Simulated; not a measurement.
# AsH₂+ (triplet): correlated methods under varied settings at distance As1–H2 = 1.196 Å

What do other methods and options give for AsH₂+ (triplet) at this geometry, and how long do they take?

Method: the settings change from run to run; program: unnamed code, Gaussian basis.

14 further runs of the same task are left out: 12 that didn't finish, 2 set aside as unsound or not needed.

## 1. What is computed

The geometry derives from a PBE0/def2-TZVP stationary point (not a proven minimum). One bond is set to the value named and the two fragments are kept rigid. No spin-orbit coupling is included. The filled d shell of As may be among the frozen orbitals whatever the setting's name suggests; the logs give the count.

3 atoms, charge 1, spin multiplicity 3.

Atoms are counted from 1 here; the program's logs count them from 0.

Bond lengths: As1–H2 1.196 Å, As1–H3 1.511 Å. Angles: H2–As1–H3 122.3°.

## 2. BCCD on ROHF/STO-3G

in.yaml reads:

```yaml
crystal:
  periodic: [false, false, false]
  atoms:
    - {symbol: As, position_ang: [0.000000, -0.017106, -0.003620]}
    - {symbol: H, position_ang: [0.000000, 0.559688, -1.051344]}
    - {symbol: H, position_ang: [0.000000, 0.711789, 1.320391]}
basis:
  gaussian: {orbitals: STO-3G}
total_charge: 1
magnetization: {spin_polarized: false, initial_magnetization: 2}
correlation: {method: bccd, electrons: all}
```

Started as:

```console
dft run in.yaml --threads 1 --pin off --events-out ev --progress --plain --max-ram 2393MiB
```

Output:

```text
Functional definition: HF
  name "HF"
  cite "Fock, Z. Phys. 61, 126 (1930) doi:10.1007/BF01340294"
  parent pbe
  exchange = exact_x
  correlation = 0
201 factors; integrals over basis functions are off by at most 1.3e-5 eV
mean field evaluation 1: about -60139.9313 eV, gradient 4.9e0 eV
mean field evaluation 2: about -60139.9338 eV, gradient 4.9e0 eV
mean field evaluation 4: about -60140.1391 eV, gradient 1.5e-1 eV
mean field evaluation 8: about -60140.1392 eV, gradient 7.7e-7 eV
mean field -60140.13921988 eV, -2210.1093518802 hartree, gradient 7.7e-7 eV, S^2 2.000000; 0 other end points of the search recorded, 0 dependent functions left out
mean field evaluation 16: about -60140.1730 eV, gradient 7.2e-1 eV
reference -60140.13921988 eV, -2210.1093518802 hartree; 18, 16 occupied and 2, 4 virtual orbitals, 201 factors
second order -0.56395923 eV of doubles, -0.02133570 eV of singles
cycle   1  -0.79104358 eV  change   -2.0e-1 eV  update   4.0e-2
cycle   2  -0.91064282 eV  change   -1.2e-1 eV  update   1.7e-2
cycle   3  -0.91074551 eV  change   -1.0e-4 eV  update   3.9e-3
cycle   4  -0.91179127 eV  change   -1.0e-3 eV  update   1.4e-3
cycle   5  -0.91240924 eV  change   -6.2e-4 eV  update   5.3e-4
cycle   6  -0.91234353 eV  change    6.6e-5 eV  update   1.9e-4
cycle   7  -0.91242178 eV  change   -7.8e-5 eV  update   7.7e-5
cycle   8  -0.91244620 eV  change   -2.4e-5 eV  update   2.2e-5
Total energy: -60141.05166608 eV, -2210.1428836595 hartree
```

Run time: 1.3 s. Hardware: 1 thread of Intel Xeon at 2.50GHz, shared host.

From the report: correlation -0.9124 eV; largest double amplitude 0.07.

## 3. MP2 on ROHF/cc-pVDZ

Changes to in.yaml since step 2:

```diff
@@ -7,5 +7,6 @@
 basis:
-  gaussian: {orbitals: STO-3G}
+  gaussian: {orbitals: cc-pVDZ}
 total_charge: 1
 magnetization: {spin_polarized: false, initial_magnetization: 2}
-correlation: {method: bccd, electrons: all}
+correlation: {method: mp2, electrons: all}
+output: {forces: true}
```

The command is unchanged.

Output (excerpt; [...] marks lines left out):

```text
Functional definition: HF
  name "HF"
  cite "Fock, Z. Phys. 61, 126 (1930) doi:10.1007/BF01340294"
  parent pbe
[...]
415 factors; integrals over basis functions are off by at most 1.1e-3 eV
[...]
mean field -60815.07268300 eV, -2234.9126991636 hartree, gradient 2.2e-6 eV, S^2 2.000000; 0 other end points of the search recorded, 0 dependent functions left out
[...]
reference -60815.07268300 eV, -2234.9126991636 hartree; 18, 16 occupied and 19, 21 virtual orbitals, 415 factors
second order -2.74205235 eV of doubles, -0.05171690 eV of singles
[...]
Total energy: -60817.86645225 eV, -2235.0153682896 hartree
Atom 0 at     0.000000    -0.017106    -0.003620 Å, force    -0.000000    -5.852568    11.559288 eV/Å
Atom 1 at     0.000000     0.559688    -1.051344 Å, force     0.000000     6.099594   -11.227747 eV/Å
Atom 2 at     0.000000     0.711789     1.320391 Å, force    -0.000000    -0.247026    -0.331542 eV/Å
Dipole moment:     0.000000     0.115196     0.048697 e Å
```

Run time: 2.8 s. Hardware: 1 thread of Intel Xeon at 2.50GHz, shared host.

## 4. CASSCF(4,3)/cc-pVDZ

Changes to in.yaml since step 3:

```diff
@@ -10,3 +10,3 @@
 magnetization: {spin_polarized: false, initial_magnetization: 2}
-correlation: {method: mp2, electrons: all}
-output: {forces: true}
+correlation: {active_space: {window: {electrons: 4, orbitals: 3}}}
+scf: {lower_state_search: light}
```

Same command.

Output:

```text
Functional definition: HF
  name "HF"
  cite "Fock, Z. Phys. 61, 126 (1930) doi:10.1007/BF01340294"
  parent pbe
  exchange = exact_x
  correlation = 0
415 factors; integrals over basis functions are off by at most 1.1e-3 eV
mean field evaluation 1: about -60814.6019 eV, gradient 8.1e0 eV
mean field evaluation 2: about -60814.6047 eV, gradient 8.1e0 eV
mean field evaluation 4: about -60815.0685 eV, gradient 4.8e-1 eV
mean field evaluation 8: about -60815.0727 eV, gradient 6.4e-6 eV
mean field -60815.07268300 eV, -2234.9126991636 hartree, gradient 2.2e-6 eV, S^2 2.000000; 0 other end points of the search recorded, 0 dependent functions left out
reference -60815.07268300 eV, -2234.9126991636 hartree; 18, 16 occupied and 19, 21 virtual orbitals, 415 factors
state -60815.07268300 eV, -2234.9126991636 hartree
Total energy: -60815.07268300 eV, -2234.9126991636 hartree
```

Wall time 1.6 s (1 thread of Intel Xeon at 2.50GHz, shared host).

From the report: 9 determinants; active occupations 2.00, 1.00, 1.00. With so small a space the active step adds no correlation: the energy is the mean field's.

## 5. CASSCF(2,6)/6-31G

Changes to in.yaml since step 4:

```diff
@@ -7,6 +7,5 @@
 basis:
-  gaussian: {orbitals: cc-pVDZ}
+  gaussian: {orbitals: 6-31G}
 total_charge: 1
 magnetization: {spin_polarized: false, initial_magnetization: 2}
-correlation: {active_space: {window: {electrons: 4, orbitals: 3}}}
-scf: {lower_state_search: light}
+correlation: {active_space: {window: {electrons: 2, orbitals: 6}}}
```

Same command.

Output:

```text
Functional definition: HF
  name "HF"
  cite "Fock, Z. Phys. 61, 126 (1930) doi:10.1007/BF01340294"
  parent pbe
  exchange = exact_x
  correlation = 0
314 factors; integrals over basis functions are off by at most 6.8e-4 eV
mean field evaluation 1: about -60805.8055 eV, gradient 8.2e0 eV
mean field evaluation 2: about -60805.8357 eV, gradient 8.3e0 eV
mean field evaluation 4: about -60806.2002 eV, gradient 8.8e-1 eV
mean field evaluation 8: about -60806.2021 eV, gradient 2.4e-4 eV
mean field -60806.20208933 eV, -2234.5867108587 hartree, gradient 2.9e-6 eV, S^2 2.000000; 0 other end points of the search recorded, 0 dependent functions left out
reference -60806.20208933 eV, -2234.5867108587 hartree; 18, 16 occupied and 15, 17 virtual orbitals, 314 factors
state -60806.22059080 eV, -2234.5873907752 hartree
Total energy: -60806.22059080 eV, -2234.5873907752 hartree
```

It took 12 s on 1 thread of Intel Xeon at 2.50GHz, shared host.

From the report: 36 determinants; active occupations 1.00, 1.00, 0.00, 0.00, 0.00, 0.00.

## 6. CCSDT(Q)/STO-3G

in.yaml reads:

```yaml
crystal:
  periodic: [false, false, false]
  atoms:
    - {symbol: As, position_ang: [0.000000, -0.017106, -0.003620]}
    - {symbol: H, position_ang: [0.000000, 0.559688, -1.051344]}
    - {symbol: H, position_ang: [0.000000, 0.711789, 1.320391]}
basis:
  gaussian: {orbitals: STO-3G}
total_charge: 1
magnetization: {spin_polarized: true, initial_magnetization: 2}
hamiltonian: {xc: {name: PBE}}
correlation: {method: ccsdt_q, electrons: valence}
```

Same command.

Output (excerpt; [...] marks lines left out):

```text
Functional definition: PBE
  name "PBE"
  cite "Perdew, Burke & Ernzerhof, Phys. Rev. Lett. 77, 3865 (1996) doi:10.1103/PhysRevLett.77.3865"
  parent pbe
[...]
231 factors; integrals over basis functions are off by at most 3.9e-8 eV
[...]
mean field -60163.61033510 eV, -2210.9718994551 hartree, gradient 8.1e-7 eV, S^2 2.001800; 0 other end points of the search recorded, 0 dependent functions left out
9 core orbitals not correlated: weight in the atoms' cores, before any rotation towards them, 0.999 or more for the frozen orbitals, at most 0.000 for the correlated occupied ones
reference -60139.69687360 eV, -2210.0930959540 hartree; 9, 7 occupied and 2, 4 virtual orbitals, 231 factors
second order -0.57995483 eV of doubles, -0.28239182 eV of singles
cycle   1  -1.08659156 eV  change   -2.3e-1 eV  update   4.3e-2
[...]
cycle  12  -1.24289496 eV  change   -5.6e-7 eV  update   6.9e-7
perturbative correction -0.00008900 eV, -0.0000032706 hartree
Total energy: -60140.93985756 eV, -2210.1387747720 hartree
```

It took 2.6 s on 1 thread of Intel Xeon at 2.50GHz, shared host.

From the report: ⟨S²⟩ of the determinant 2.002 (pure triplet: 2.00); correlation -1.2430 eV; T1 0.021; largest double amplitude 0.07. The orbitals are Kohn-Sham ones, so correlation energy and T1 don't compare with those on Hartree-Fock orbitals.

## 7. CCSD on UHF/cc-pVDZ

Changes to in.yaml since step 6:

```diff
@@ -7,6 +7,5 @@
 basis:
-  gaussian: {orbitals: STO-3G}
+  gaussian: {orbitals: cc-pVDZ}
 total_charge: 1
 magnetization: {spin_polarized: true, initial_magnetization: 2}
-hamiltonian: {xc: {name: PBE}}
-correlation: {method: ccsdt_q, electrons: valence}
+correlation: {method: ccsd, electrons: all, diis_vectors: 2}
```

Same command.

Output (excerpt; [...] marks lines left out):

```text
Functional definition: HF
  name "HF"
  cite "Fock, Z. Phys. 61, 126 (1930) doi:10.1007/BF01340294"
  parent pbe
[...]
415 factors; integrals over basis functions are off by at most 1.1e-3 eV
[...]
mean field -60815.15052839 eV, -2234.9155599287 hartree, gradient 4.4e-6 eV, S^2 2.006574; 0 other end points of the search recorded, 0 dependent functions left out
reference -60815.15052839 eV, -2234.9155599287 hartree; 18, 16 occupied and 19, 21 virtual orbitals, 415 factors
second order -2.71798547 eV of doubles, -0.00000000 eV of singles
cycle   1  -3.05938468 eV  change   -3.4e-1 eV  update   4.7e-2
[...]
cycle  10  -3.22653521 eV  change   -2.4e-5 eV  update   2.0e-5
Total energy: -60818.37706359 eV, -2235.0341329105 hartree
```

Run time: 3.5 s. Hardware: 1 thread of Intel Xeon at 2.50GHz, shared host.

From the report: ⟨S²⟩ of the determinant 2.007 (pure triplet: 2.00); correlation -3.2265 eV; T1 0.005; largest double amplitude 0.05.

## 8. BCCD on UHF/cc-pVDZ

Changes to in.yaml since step 7:

```diff
@@ -10,2 +10,4 @@
 magnetization: {spin_polarized: true, initial_magnetization: 2}
-correlation: {method: ccsd, electrons: all, diis_vectors: 2}
+correlation: {method: bccd, electrons: valence}
+scf: {lower_state_search: off}
+output: {forces: true}
```

Same command.

Output (excerpt; [...] marks lines left out):

```text
Functional definition: HF
  name "HF"
  cite "Fock, Z. Phys. 61, 126 (1930) doi:10.1007/BF01340294"
  parent pbe
[...]
415 factors; integrals over basis functions are off by at most 1.1e-3 eV
[...]
mean field -60815.15052839 eV, -2234.9155599287 hartree, gradient 4.4e-6 eV, S^2 2.006574; 0 other end points of the search recorded, 0 dependent functions left out
9 core orbitals not correlated: weight in the atoms' cores, before any rotation towards them, 1.000 or more for the frozen orbitals, at most 0.000 for the correlated occupied ones
reference -60815.15052839 eV, -2234.9155599287 hartree; 9, 7 occupied and 19, 21 virtual orbitals, 415 factors
second order -2.44874951 eV of doubles, -0.00000000 eV of singles
cycle   1  -2.82621520 eV  change   -3.8e-1 eV  update   4.5e-2
[...]
cycle  11  -2.97606111 eV  change   -2.8e-7 eV  update   1.5e-6
[...]
Total energy: -60818.12658949 eV, -2235.0249281571 hartree
Atom 0 at     0.000000    -0.017106    -0.003620 Å, force    -0.000000    -5.962380    11.480862 eV/Å
Atom 1 at     0.000000     0.559688    -1.051344 Å, force    -0.000000     6.132490   -11.294874 eV/Å
Atom 2 at     0.000000     0.711789     1.320391 Å, force     0.000000    -0.170110    -0.185987 eV/Å
Dipole moment:     0.000000     0.115259     0.046097 e Å
Checks for a lower state left out: starts, cluster_reference, orbital_swaps, neighbouring_geometries, increment
```

It took 6 s on 1 thread of Intel Xeon at 2.50GHz, shared host.

From the report: ⟨S²⟩ of the determinant 2.007 (pure triplet: 2.00); correlation -2.9761 eV; largest double amplitude 0.05.

## 9. BCCD on ROHF/def2-SVP

in.yaml reads:

```yaml
crystal:
  periodic: [false, false, false]
  atoms:
    - {symbol: As, position_ang: [0.000000, -0.017106, -0.003620]}
    - {symbol: H, position_ang: [0.000000, 0.559688, -1.051344]}
    - {symbol: H, position_ang: [0.000000, 0.711789, 1.320391]}
basis:
  gaussian: {orbitals: def2-SVP, point_charges: [{charge: 0.50, position_ang: [2.501, 0.257, -0.798]}]}
total_charge: 1
magnetization: {spin_polarized: false, initial_magnetization: 2}
correlation: {method: bccd, electrons: all}
scf: {lower_state_search: full}
output: {forces: true}
```

Launched as before.

Output (excerpt; [...] marks lines left out):

```text
Functional definition: HF
  name "HF"
  cite "Fock, Z. Phys. 61, 126 (1930) doi:10.1007/BF01340294"
  parent pbe
[...]
421 factors; integrals over basis functions are off by at most 1.0e-3 eV
[...]
mean field -60805.79662317 eV, -2234.5718102524 hartree, gradient 1.0e-6 eV, S^2 2.000000; 5 other end points of the search recorded, 0 dependent functions left out
reference -60805.79662317 eV, -2234.5718102524 hartree; 18, 16 occupied and 24, 26 virtual orbitals, 421 factors
second order -6.45270263 eV of doubles, -0.05170469 eV of singles
cycle   1  -6.34112990 eV  change    1.6e-1 eV  update   5.6e-2
[...]
cycle  11  -6.61269454 eV  change   -5.9e-7 eV  update   2.4e-6
[...]
Total energy: -60812.40931772 eV, -2234.8148222945 hartree
Atom 0 at     0.000000    -0.017106    -0.003620 Å, force    -0.580330    -6.083706    11.863758 eV/Å
Atom 1 at     0.000000     0.559688    -1.051344 Å, force    -0.161476     6.236130   -11.453928 eV/Å
Atom 2 at     0.000000     0.711789     1.320391 Å, force    -0.038109    -0.189554    -0.209581 eV/Å
Dipole moment:    -0.147486     0.120705     0.103946 e Å
```

Wall time 25 s (1 thread of Intel Xeon at 2.50GHz, shared host); peak memory 0.27 GiB.

From the report: correlation -6.6127 eV; largest double amplitude 0.05.

## 10. CCSD(T) on ROHF/aug-cc-pVDZ

in.yaml reads:

```yaml
crystal:
  periodic: [false, false, false]
  atoms:
    - {symbol: As, position_ang: [0.000000, -0.017106, -0.003620]}
    - {symbol: H, position_ang: [0.000000, 0.559688, -1.051344]}
    - {symbol: H, position_ang: [0.000000, 0.711789, 1.320391]}
basis:
  gaussian: {orbitals: aug-cc-pVDZ}
total_charge: 1
magnetization: {spin_polarized: false, initial_magnetization: 2}
correlation: {method: ccsd_t, electrons: valence}
accuracy: high
```

The command is unchanged.

Output (excerpt; [...] marks lines left out):

```text
Functional definition: HF
  name "HF"
  cite "Fock, Z. Phys. 61, 126 (1930) doi:10.1007/BF01340294"
  parent pbe
[...]
984 factors; integrals over basis functions are off by at most 4.6e-9 eV
[...]
mean field -60815.11178549 eV, -2234.9141361536 hartree, gradient 2.6e-8 eV, S^2 2.000000; 0 other end points of the search recorded, 0 dependent functions left out
9 core orbitals not correlated: weight in the atoms' cores, before any rotation towards them, 1.000 or more for the frozen orbitals, at most 0.000 for the correlated occupied ones
reference -60815.11178549 eV, -2234.9141361536 hartree; 9, 7 occupied and 36, 38 virtual orbitals, 984 factors
second order -2.61095665 eV of doubles, -0.05204534 eV of singles
cycle   1  -3.04104639 eV  change   -3.8e-1 eV  update   4.7e-2
[...]
cycle  20  -3.20340414 eV  change   -1.4e-9 eV  update   1.3e-9
perturbative correction -0.07424314 eV, -0.0027283852 hartree
Total energy: -60818.38943277 eV, -2235.0345874695 hartree
```

Wall time 13 s (1 thread of Intel Xeon at 2.50GHz, shared host).

From the report: correlation -3.2776 eV; T1 0.012; largest double amplitude 0.03.

## 11. All runs side by side

Where basis and cores are those of an earlier FCI/cc-pVDZ run (-60817.7029 eV), and the state is the same kind, the miss against it is given.

```tsv
level	correlated	functions	energy (eV)	from FCI (meV)	time
BCCD on ROHF/STO-3G	all	20	-60141.0517		1.3 s
MP2 on ROHF/cc-pVDZ	all	37	-60817.8665		2.8 s
CASSCF(4,3)/cc-pVDZ		37	-60815.0727	2630.2	1.6 s
CASSCF(2,6)/6-31G		33	-60806.2206		12 s
CCSDT(Q)/STO-3G (on PBE orbitals)	valence	20	-60140.9399		2.6 s
CCSD on UHF/cc-pVDZ	all	37	-60818.3771		3.5 s
BCCD on UHF/cc-pVDZ	valence	37	-60818.1266		6 s
BCCD on ROHF/def2-SVP (beside a point charge)	all	42	-60812.4093		25 s
CCSD(T) on ROHF/aug-cc-pVDZ	valence	54	-60818.3894		13 s
```

## 12. What came out

| quantity | value |
| --- | --- |
| runs | 9 |
| quickest | BCCD on ROHF/STO-3G, 1.3 s |
| slowest | BCCD on ROHF/def2-SVP (beside a point charge), 25 s |

Total energies in different bases, with other cores or another treatment of relativity can't be set against each other. BCCD on ROHF/def2-SVP (beside a point charge) took 19 times as long as BCCD on ROHF/STO-3G; the jobs differ in more than the method. Hartree-Fock, CASSCF and CASCI lack dynamic correlation by design.
